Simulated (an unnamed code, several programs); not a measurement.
Ba2ClF3 (P-3m1) from a database structure, relaxed with r2SCAN in the unnamed code (plane waves, PAW): space group P-3m1 (No. 164), trigonal; a = 4.438 Å, c = 7.325 Å in the conventional setting, 20.83 Å³ an atom. Around Ba lie 7 F at 2.58–2.96 Å and 3 Cl at 3.36 Å; around Cl lie 6 Ba at 3.36 Å and 6 F at 3.54 Å; around F lie 6 Ba at 2.96 Å; around F lie 4 Ba at 2.58–2.70 Å and 3 Cl at 3.54 Å. The cell was then scaled with its shape and fractional coordinates held, which makes it stiffer than a relaxed compression. Spin-unpolarised throughout; all numbers are computed.

```
V (Å³/atom)  E (meV/atom)
     19.577         15.21
     20.827          0.00
     21.452          3.13
     22.077         11.90
```

Q: Pass a cubic E = c₀ + c₁u + c₂u² + c₃u³, with u = V − 20.983 Å³, through these points.

A: c₀ = 0.19, c₁ = +2.539, c₂ = 8.312, c₃ = -0.7765 (meV and Å³).

Q: Where is the minimum, and what bulk modulus follows?

A: dE/du = 0 at u = -0.150, so V₀ = 20.83 Å³. B = V₀ d²E/dV² = 20.83 × (2c₂ + 6c₃u) = 20.83 × 17.321 = 361 meV/Å³, and 1 meV/Å³ is 0.16022 GPa: 58 GPa. A third-order Birch-Murnaghan fit to all five points gives 20.83 Å³ and 57 GPa.

Q: Predict the energy and the pressure at the withheld volume, 20.202 Å³.

A: With u = -0.781: E ≈ 3.65 meV and P = −dE/dV ≈ +1.90 GPa. The run gives 3.61 meV and, from its stress, +1.89 GPa.

Timing: 5 of the runs behind this (r2SCAN single point; inputs of 6 atoms) took 5.7 to 7.1 s of wall time each (median 6.6 s), on 2 threads of Arm Neoverse V2. Launch command: `dft run input.yaml --threads 2 --pin off --max-ram 3686MiB --backend cpu --events-out ev --progress --plain --runs-dir out`. The hosts were shared with other jobs. The unnamed code was a development build.
